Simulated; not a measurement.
# MnNiO2 (P4/mmm): further runs

The runs below take MnNiO2 through single point, with PBEsol.

Everything below comes from runs of the program. Logs are shortened: lines on timing, memory, paths and dates and some standing lists are left out, and cuts for length are marked.

## 1. The structure

Symmetry: P4/mmm, No. 123, tetragonal system. Conventional cell: a = 3.094 Å, b = 3.094 Å, c = 4.374 Å, α = 90.00°, β = 90.00°, γ = 90.00°. Around Ni (site symmetry 4/mmm) lie 6 O at 2.19 Å. Around Mn (site symmetry 4/mmm) lie 6 O at 2.19 Å. O (site symmetry 4/mmm) has 2 Ni at 2.19 Å and 4 Mn at 2.19 Å as nearest neighbours. O (site symmetry 4/mmm) is surrounded by 2 Mn at 2.19 Å and 4 Ni at 2.19 Å.

The cell comes from a database or a generator and needn't be the stable form of this composition.

## 2. Single point, PBEsol, collinear spin, ferromagnetic start, 9.84 Å³/atom (volume scaled by 0.94)

Contents of input.yaml:

```yaml
crystal:
  lattice:
    - [3.0312674995, 0.0, 0.0]
    - [0.0, 3.0312674995, 0.0]
    - [0.0, 0.0, 4.2847948635]
  atoms:
    - { symbol: Ni, position: [0.0, 0.0, 0.0], spin: 1.0 }
    - { symbol: Mn, position: [0.5, 0.5, 0.5], spin: 4.0 }
    - { symbol: O, position: [0.0, 0.0, 0.5] }
    - { symbol: O, position: [0.5, 0.5, 0.0] }
kpoints:
  mp_grid: { grid: [9, 9, 6] }
scf:
  occupations: { method: fermi_dirac, width: 0.05 }
hamiltonian:
  xc: pbesol
  pseudopotentials: { kind: all_electron, lapw: { basis_error: 0.001 } }
magnetization:
  spin_polarized: true
output:
  forces: true
  stress: true
  eigenvalues: true
```

Potentials or basis: all-electron LAPW, scalar-relativistic.

Started as:

```bash
$ dft run input.yaml --threads 4 --pin off --max-ram 12288MiB --backend cpu --events-out ev --progress --plain --runs-dir out
```

Output:

```text
Warning: RAYON_NUM_THREADS=4 ignored (pool sized by the plan → 4); use --threads N
LAPW: plane waves up to 9.679 Å⁻¹, error target 1.0e-3 eV per atom; small_component_spin mean_spin; O in spheres of 0.970 Å, 8 of its electrons in bands, Dirac shells []; Mn in spheres of 1.172 Å, 15 of its electrons in bands, Dirac shells []; Ni in spheres of 1.172 Å, 18 of its electrons in bands, Dirac shells [] (how accurate: hamiltonian.pseudopotentials.lapw.basis_error, Limitations)
Engine: dft, aarch64-unknown-linux-gnu
Pseudopotentials: kind: all_electron
Pseudopotential: Ni, LAPW, valence charge 18, lapw/all_electron/scalar/gaussian/Ni, Koelling and Harmon's equation, gaussian nucleus
Pseudopotential: Mn, LAPW, valence charge 15, lapw/all_electron/scalar/gaussian/Mn, Koelling and Harmon's equation, gaussian nucleus
Pseudopotential: O, LAPW, valence charge 8, lapw/all_electron/scalar/gaussian/O, Koelling and Harmon's equation, gaussian nucleus
Functional definition: PBEsol
  exchange = pbesol_x
  correlation = pbesol_c
Crystal: 4 atoms, lattice volume = 39.371 Å³
Basis set: ecut = 356.91120580908466 eV, 609 PW (Γ), exchange–correlation at level 2
Bands: 33, of which v1, the nominal top of the filled ones, is band 25 counted from 1 (24 counted from 0)
Symmetry: 16 space group operations
Space group: P4/mmm (ITA 123), of the structure as read, at distance tolerance 3.4e-5 Å
Magnetic group: BNS 123.339 (UNI 999), of the structure as read, at distance tolerance 3.4e-5 Å
k-points: 60 of 486
Non-local potential: Ni, projectors of the file, none
Non-local potential: Mn, projectors of the file, none
Non-local potential: O, projectors of the file, none
Initial density: superposition of atomic densities (chi_scale 0.1, normalization cell, long waves kept (reshape's long-wave potential 0.02 eV rms))
Starting moments: Σ|m| = 5 μB on 2 of 4 sites
Initial wavefunctions: plane waves of lowest kinetic energy (no species holds an atomic orbital)
Functional: x = pbesol(κ = 0.804, μ = 0.12345679012345678), c = pbesol(β = 0.046)
iter 1 solved again at ethr=5.66e-3 eV; its pass at ethr=1.00e-1 eV (dr2=2.77e0 eV) is discarded
SCF iter   1: F=—  HF=-76929.357302 eV  |F-HF|=—  |Δ(HF+E_count)|=         —  Δρ=4.63e-2 (↑4.48e-2 ↓4.63e-2)  dr2=2.77e0  dr2_m=1.83e-1  M=6.134 μB ∫|m|=6.135 μB  β_m=0.30  ethr=5.66e-3  ⟨swp⟩=2.0  Hψ=26165  notcnv=0
[... 15 lines left out ...]
SCF iter  11: F=—  HF=-76928.264406 eV  |F-HF|=—  |Δ(HF+E_count)|=   7.49e-7  Δρ=1.11e-5 (↑9.49e-6 ↓1.11e-5)  dr2=1.73e-7  dr2_m=1.05e-8  M=6.058 μB ∫|m|=6.067 μB  β_m=0.86  ethr=7.32e-10  ⟨swp⟩=2.6  Hψ=11282  notcnv=0
SCF iter  12: F=—  HF=-76928.264406 eV  |F-HF|=—  |Δ(HF+E_count)|=   3.47e-8  Δρ=3.58e-6 (↑3.58e-6 ↓3.56e-6)  dr2=1.49e-8  dr2_m=5.53e-10  M=6.058 μB ∫|m|=6.067 μB  β_m=0.76  ethr=3.52e-10  ⟨swp⟩=2.0  Hψ=11176  notcnv=0
SCF iter  13: F=—  HF=-76928.264406 eV  |F-HF|=—  |Δ(HF+E_count)|=   1.80e-9  Δρ=2.02e-6 (↑1.84e-6 ↓2.02e-6)  dr2=8.77e-9  dr2_m=3.87e-10  M=6.058 μB ∫|m|=6.067 μB  β_m=0.88  ethr=3.04e-11  ⟨swp⟩=2.8  Hψ=11342  notcnv=0
SCF iter  14: F=-76928.264406 eV  HF=-76928.264406 eV  |F-HF|=3.19e-9  |Δ(HF+E_count)|=  2.76e-10  Δρ=1.00e-6 (↑5.99e-7 ↓1.00e-6)  dr2=1.22e-9  dr2_m=7.31e-11  M=6.058 μB ∫|m|=6.067 μB  ethr=1.79e-11  ⟨swp⟩=2.0  Hψ=11174  notcnv=0
SCF 1 converged in 14 iterations: F = -76928.264406 eV  dr2 = 1.22e-9
the search or the solves at the SCF's close seem to have found levels that the self-consistency loop had missed (the run counts 2). By its estimate they hold under 1e-12 electrons; where the run keeps them, the occupations were computed again with them
SCF converged after 14 iterations
Magnetization: 6.0582 μB (27.5291 up, 21.4709 down)
Absolute magnetization: 6.0670 μB (∫|ρ↑−ρ↓|)
Spin contamination: 0.0302 ħ² per cell (⟨S²⟩ above its minimum at these occupations)
Per-site moments (μB) at R_I (Å): [(1.4339993136287834, 1.1720877688638778), (3.9969380227753053, 1.1720877688638778), (0.19934547965152483, 0.9703096309619127), (0.23294116131559495, 0.9703096309619127)]
Free energy (F): -76928.264406 eV
Harris-Foulkes:  -76928.264406 eV  (|F-HF|=3.19e-9)
Internal energy: -76928.243609 eV  (E = F + TS)
E sigma→0 (E₀):  -76928.254008 eV
Entropy (-TS):   -0.020797 eV (-5.199 meV/atom)
Fermi energy:    14.281772 eV
--- Per-component energies (eV) ---
  E_band       = -2525.483687
  E_kinetic    = 77967.879042
  E_xc         = -3541.079652
  E_electrostatic = -151355.043000  (all electrons and nuclei)
  E_smearing   = -0.020797  (= −TS)
  E_closure    = 0.000000  (closes the sum)
  E_atoms      = -76896.345619  (free atoms, spherical and without spin; not in F)
  Σ components = -76928.264406   (vs F -76928.264406, Δ=0.00e0)
  Basis errors (estimates in eV, not in F): energy 3.4e-4 per atom: plane waves 3.0e-4 (1.7e-4 summed), levels above the bands 2.6e-84, relativity 3.0e-8, radial functions 4.3e-5, core shells 1.1e-7; eigenvalues (radial functions only) 1.4e-5; not estimated: angular momenta, meshes, grids; target (lapw.basis_error) 1.0e-3; muffin-tin radii O 0.970 Å, Mn 1.172 Å, Ni 1.172 Å
--- Forces (eV/Å), atoms counted from 1 ---
  atom   1  Ni    -0.00000000     0.00000000     0.00000000
  atom   2  Mn     0.00000000     0.00000000     0.00000000
  atom   3  O      0.00000000     0.00000000     0.00000000
  atom   4  O      0.00000000    -0.00000000     0.00000000
  max |Σ_I F_I| component: 4.63e-30 eV/Å
--- Stress (GPa, compression-positive) ---
       -6.770324       0.000000       0.000000
        0.000000      -6.770324       0.000000
        0.000000       0.000000      -9.113152
  P = ⅓ Tr σ = -7.5513 GPa (-75.513 kbar)
--- Band table (eV; the first three rows and the last of 120) ---
  k-point 0 ↑: bands = ["-491.3048", "-490.9986", "-89.5849", "-67.2288", "-50.1381", "-50.1381", "-50.1216", "-36.1268", "-36.0704", "-36.0704", "-6.2536", "-4.9699", "7.0554", "9.4684", "9.4684", "10.0988", "10.7124", "10.7199", "10.7199", "11.2233", "11.2233", "11.3732", "11.4323", "11.5323", "11.8720", "12.3889", "12.5057", "12.5057", "14.6692", "19.8302", "23.3281", "25.4521", "29.3190"]
  k-point 1 ↑: bands = ["-491.3048", "-490.9986", "-89.5849", "-67.2288", "-50.1381", "-50.1381", "-50.1217", "-36.1272", "-36.0704", "-36.0704", "-6.1661", "-5.0225", "6.9686", "9.4657", "9.4657", "9.5623", "10.1410", "10.3463", "10.3463", "11.3938", "11.4835", "11.6293", "11.6293", "11.8502", "12.0623", "12.5425", "12.5425", "12.6138", "15.3761", "19.8987", "23.4660", "25.5574", "28.7271"]
  k-point 2 ↑: bands = ["-491.3048", "-490.9986", "-89.5849", "-67.2288", "-50.1381", "-50.1381", "-50.1217", "-36.1278", "-36.0704", "-36.0704", "-5.9468", "-5.1726", "6.9431", "8.2349", "9.4923", "9.4923", "9.9192", "9.9192", "10.2363", "11.3750", "11.4424", "11.7994", "12.1159", "12.1159", "12.4033", "12.5917", "12.5917", "12.9291", "16.9579", "19.6793", "24.3313", "25.8837", "27.4587"]
  k-point 59 ↓: bands = ["-491.1209", "-490.7892", "-87.8466", "-62.7963", "-48.4545", "-48.4403", "-48.4403", "-31.7892", "-31.7889", "-31.7669", "-4.7789", "-4.1846", "7.9739", "8.0562", "8.1763", "8.4396", "8.9145", "9.0227", "13.1972", "13.2140", "13.6513", "14.3357", "14.9854", "15.4696", "15.5257", "16.3133", "16.4599", "17.1315", "21.9384", "23.6784", "24.1454", "24.2364", "24.5034"]
```

It took 23 s on 4 threads of Arm Neoverse V2, shared host; peak memory 0.81 GiB.

Results:

```yaml
Free_energy: -76928.2644 eV
Pressure: -7.6 GPa
Band_gap_on_the_k_mesh: none (metal or under the smearing width)
Net_moment: 6.06 μB per cell
Absolute_moment: 6.07 μB per cell
Site_moments: Ni +1.43; Mn +4.00; O +0.20, +0.23 μB
```

Caveat: semilocal functionals often make such compounds metallic where correlation or magnetic order opens a gap, which also shifts bond lengths; only a ferromagnetic start was run, and an antiferromagnetic order may lie lower in energy.

## 3. Single point, PBEsol, collinear spin, ferromagnetic start, 10.05 Å³/atom (volume scaled by 0.96)

input.yaml: that of step 2 with these lines changed.

```diff
@@ -2,5 +2,5 @@
   lattice:
-    - [3.0312674995, 0.0, 0.0]
-    - [0.0, 3.0312674995, 0.0]
-    - [0.0, 0.0, 4.2847948635]
+    - [3.0526151571, 0.0, 0.0]
+    - [0.0, 3.0526151571, 0.0]
+    - [0.0, 0.0, 4.3149704694]
   atoms:
```

Potentials or basis: all-electron LAPW, scalar-relativistic.

Started as:

```bash
$ dft run input.yaml --threads 4 --pin off --max-ram 12288MiB --backend cpu --events-out ev --progress --plain --runs-dir out
```

It took 23 s on 4 threads of Arm Neoverse V2, shared host; peak memory 0.8 GiB.

It converged, with:

```yaml
Free_energy: -76928.2175 eV
Pressure: -10.3 GPa
Band_gap_on_the_k_mesh: none (metal or under the smearing width)
Net_moment: 6.13 μB per cell
Absolute_moment: 6.14 μB per cell
Site_moments: Ni +1.44; Mn +4.05; O +0.20, +0.23 μB
```

Caveat: semilocal functionals often make such compounds metallic where correlation or magnetic order opens a gap, which also shifts bond lengths; only a ferromagnetic start was run, and an antiferromagnetic order may lie lower in energy.

## 4. Single point, PBEsol, collinear spin, ferromagnetic start, 10.26 Å³/atom (volume scaled by 0.98)

input.yaml: that of step 3 with these lines changed.

```diff
@@ -2,5 +2,5 @@
   lattice:
-    - [3.0526151571, 0.0, 0.0]
-    - [0.0, 3.0526151571, 0.0]
-    - [0.0, 0.0, 4.3149704694]
+    - [3.0736683407, 0.0, 0.0]
+    - [0.0, 3.0736683407, 0.0]
+    - [0.0, 0.0, 4.3447298269]
   atoms:
```

Started as:

```bash
$ dft run input.yaml --threads 4 --pin off --max-ram 12288MiB --backend cpu --events-out ev --progress --plain --runs-dir out
```

It took 21 s on 4 threads of Arm Neoverse V2, shared host; peak memory 0.8 GiB.

Results (log left out):

```
Free energy            : -76928.1570 eV
Pressure               : -12.7 GPa
Band gap on the k mesh : none (metal or under the smearing width)
Net moment             : 6.20 μB per cell
Absolute moment        : 6.21 μB per cell
Site moments           : Ni +1.45; Mn +4.11; O +0.20, +0.24 μB
```

Caveat: semilocal functionals often make such compounds metallic where correlation or magnetic order opens a gap, which also shifts bond lengths; only a ferromagnetic start was run, and an antiferromagnetic order may lie lower in energy.

## 5. Single point, PBEsol, collinear spin, ferromagnetic start, 10.47 Å³/atom

input.yaml: that of step 4 with these lines changed.

```diff
@@ -2,5 +2,5 @@
   lattice:
-    - [3.0736683407, 0.0, 0.0]
-    - [0.0, 3.0736683407, 0.0]
-    - [0.0, 0.0, 4.3447298269]
+    - [3.094437, 0.0, 0.0]
+    - [0.0, 3.094437, 0.0]
+    - [0.0, 0.0, 4.374087]
   atoms:
```

Started as:

```bash
$ dft run input.yaml --threads 4 --pin off --max-ram 12288MiB --backend cpu --events-out ev --progress --plain --runs-dir out
```

Wall time 21 s (4 threads of Arm Neoverse V2, shared host); peak memory 0.8 GiB.

It converged, with:

| Item | Value |
| --- | --- |
| Free energy | -76928.0847 eV |
| Pressure | -14.9 GPa |
| Band gap on the k mesh | none (metal or under the smearing width) |
| Net moment | 6.26 μB per cell |
| Absolute moment | 6.27 μB per cell |
| Site moments | Ni +1.46; Mn +4.16; O +0.21, +0.24 μB |

Caveat: semilocal functionals often make such compounds metallic where correlation or magnetic order opens a gap, which also shifts bond lengths; only a ferromagnetic start was run, and an antiferromagnetic order may lie lower in energy.

## 6. Single point, PBEsol, collinear spin, ferromagnetic start, 10.68 Å³/atom (volume scaled by 1.02)

input.yaml: that of step 5 with these lines changed.

```diff
@@ -2,5 +2,5 @@
   lattice:
-    - [3.094437, 0.0, 0.0]
-    - [0.0, 3.094437, 0.0]
-    - [0.0, 0.0, 4.374087]
+    - [3.1149305575, 0.0, 0.0]
+    - [0.0, 3.1149305575, 0.0]
+    - [0.0, 0.0, 4.4030553078]
   atoms:
```

Potentials or basis: all-electron LAPW, scalar-relativistic.

Started as:

```bash
$ dft run input.yaml --threads 4 --pin off --max-ram 12288MiB --backend cpu --events-out ev --progress --plain --runs-dir out
```

Run time: 22 s. Hardware: 4 threads of Arm Neoverse V2, shared host; peak memory 0.81 GiB.

Results (log left out):

| Quantity | Value |
| --- | --- |
| Free energy | -76928.0011 eV |
| Pressure | -17.0 GPa |
| Band gap on the k mesh | none (metal or under the smearing width) |
| Net moment | 6.30 μB per cell |
| Absolute moment | 6.31 μB per cell |
| Site moments | Ni +1.46; Mn +4.20; O +0.21, +0.24 μB |

Caveat: semilocal functionals often make such compounds metallic where correlation or magnetic order opens a gap, which also shifts bond lengths; only a ferromagnetic start was run, and an antiferromagnetic order may lie lower in energy.

## 7. Single point, PBEsol, collinear spin, ferromagnetic start, 10.89 Å³/atom (volume scaled by 1.04)

input.yaml: that of step 6 with these lines changed.

```diff
@@ -2,5 +2,5 @@
   lattice:
-    - [3.1149305575, 0.0, 0.0]
-    - [0.0, 3.1149305575, 0.0]
-    - [0.0, 0.0, 4.4030553078]
+    - [3.1351579461, 0.0, 0.0]
+    - [0.0, 3.1351579461, 0.0]
+    - [0.0, 0.0, 4.4316473772]
   atoms:
```

Started as:

```bash
$ dft run input.yaml --threads 4 --pin off --max-ram 12288MiB --backend cpu --events-out ev --progress --plain --runs-dir out
```

It took 22 s on 4 threads of Arm Neoverse V2, shared host; peak memory 0.81 GiB.

The run converged. Its results:

| Property | Result |
| --- | --- |
| Free energy | -76927.9070 eV |
| Pressure | -18.9 GPa |
| Band gap on the k mesh | none (metal or under the smearing width) |
| Net moment | 6.34 μB per cell |
| Absolute moment | 6.35 μB per cell |
| Site moments | Ni +1.47; Mn +4.23; O +0.20, +0.24 μB |

Caveat: semilocal functionals often make such compounds metallic where correlation or magnetic order opens a gap, which also shifts bond lengths; only a ferromagnetic start was run, and an antiferromagnetic order may lie lower in energy.

## 8. Single point, PBEsol, collinear spin, ferromagnetic start, 11.10 Å³/atom (volume scaled by 1.06)

input.yaml: that of step 7 with these lines changed.

```diff
@@ -2,5 +2,5 @@
   lattice:
-    - [3.1351579461, 0.0, 0.0]
-    - [0.0, 3.1351579461, 0.0]
-    - [0.0, 0.0, 4.4316473772]
+    - [3.1551276434, 0.0, 0.0]
+    - [0.0, 3.1551276434, 0.0]
+    - [0.0, 0.0, 4.4598751916]
   atoms:
```

Started as:

```bash
$ dft run input.yaml --threads 4 --pin off --max-ram 12288MiB --backend cpu --events-out ev --progress --plain --runs-dir out
```

Wall time 22 s (4 threads of Arm Neoverse V2, shared host); peak memory 0.81 GiB.

Results (log left out):

```
Free energy            : -76927.8034 eV
Pressure               : -20.7 GPa
Band gap on the k mesh : none (metal or under the smearing width)
Net moment             : 6.37 μB per cell
Absolute moment        : 6.38 μB per cell
Site moments           : Ni +1.48; Mn +4.25; O +0.20, +0.24 μB
```

Caveat: semilocal functionals often make such compounds metallic where correlation or magnetic order opens a gap, which also shifts bond lengths; only a ferromagnetic start was run, and an antiferromagnetic order may lie lower in energy.

## 9. For comparison

An earlier run on the cell as given: functional PBEsol; potentials or basis all-electron LAPW, scalar-relativistic; cutoff 341 eV (chosen from the basis error); basis error allowed 0.001 eV/atom; k mesh 9 × 9 × 6; occupations fermi-dirac, width 0.05 eV; collinear spin, ferromagnetic start; starting moments [1.0, 4.0, 0.0, 0.0] μB.

- Pressure: -14.9 GPa
- Band gap on the k mesh: none (metal or under the smearing width)
- Net moment: 6.26 μB per cell
- Absolute moment: 6.27 μB per cell
- Site moments: Ni +1.46; Mn +4.16; O +0.21, +0.24 μB
